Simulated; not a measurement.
**IrF (triplet): geometry and frequencies at several levels**

Wanted for IrF (triplet): geometry and frequencies at several levels. Spin multiplicity 3.

Program: an electronic-structure code. Level of theory: the levels named in each step. These are calculated values, not measurements.

## (1) Starting point

Bond lengths: F1–Ir2 1.910 Å.

Structure file:

```xyz
2

F     0.0000    0.0000    0.0000
Ir    0.0000    0.0000    1.9104
```

## (2) A rough first relaxation, PBE-D4/def2-SVP

Contents of input.yaml:

```yaml
crystal:
  periodic: [false, false, false]
  atoms:
    - { symbol: F, position_ang: [0.0, 0.0, 0.0] }
    - { symbol: Ir, position_ang: [0.0, 0.0, 1.91042] }
magnetization:
  spin_polarized: true
  initial_magnetization: 2
basis:
  gaussian: { orbitals: def2-SVP }
hamiltonian:
  xc: pbe
  dispersion: d4
relax:
  f_tol: 0.03
  max_steps: 200
```

Run with:

```console
$ dft run input.yaml --threads 1 --pin off --max-ram 2560MiB --backend cpu --events-out ev --progress --plain --runs-dir out
```

The runs that follow: Relaxation, HF/def2-SVP; Frequencies, HF/def2-SVP; Relaxation, LDA/def2-SVP; Frequencies, LDA/def2-SVP; Relaxation, PBE-D4/def2-SVP; Frequencies, PBE-D4/def2-SVP.

**Question.** What will these runs give? Wanted: F1–Ir2 at PBE-D4/def2-SVP; frequencies at PBE-D4/def2-SVP.

**Answer**, as computed:

| quantity | value |
| --- | --- |
| F1–Ir2 at PBE-D4/def2-SVP | 1.852 Å |
| frequencies at PBE-D4/def2-SVP | 634 cm⁻¹ |

In words: The F–Ir distance spreads over 0.107 Å, from LDA/def2-SVP (shortest) to HF/def2-SVP. Against the measured dipole moment of FIr, 2.82 D (Liu, Meijer, Perez-Rios, Phys. Chem. Chem. Phys. 22 (2020) 24191), the calculated 2.51 D is off by -11.1 %. That is PBE-D4/def2-SVP. No mode is imaginary, so the geometry is a minimum. Against the measured frequency of FIr, 643.6 cm⁻¹ (6 K; molecule matrix; “Investigation of Molecular Iridium Fluorides IrF n (n=1–6): A Combined Matrix‐Isolation and Quantum‐Chemical Study”, 2022, pmc:9310635), the calculated 634 cm⁻¹ is off by -1.6 %. 3 values of this kind are on record (629.5 to 650 cm⁻¹); this one was drawn at random among those near their median. The calculated value is harmonic. Heavy atoms carry effective core potentials in def2 sets, and spin-orbit coupling is left out.

**Sources of the measured values.**

Liu, Meijer, Perez-Rios, Phys. Chem. Chem. Phys. 22 (2020) 24191 reports, for the gas of FIr: dipole moment 2.82 D.

From “Investigation of Molecular Iridium Fluorides IrF n (n=1–6): A Combined Matrix‐Isolation and Quantum‐Chemical Study”, 2022, pmc:9310635, for molecules in a matrix of FIr at 6 K: vibrational band 643.6 cm⁻¹.

Time and hardware: 7 timed runs behind this (inputs of 2 atoms) took 8.6 to 28 s of wall time each (median 12 s), on one thread of Intel Xeon Platinum 8488C (Sapphire Rapids). Among them: LDA/def2-SVP vibrational analysis, 8.6 s; LDA/def2-SVP relaxation, 12 s; PBE-D4/def2-SVP vibrational analysis, 19 s; PBE-D4/def2-SVP relaxation, 25 s. The times give a sense of scale, and aren't a controlled comparison. The hosts were shared, and the program was a development build.
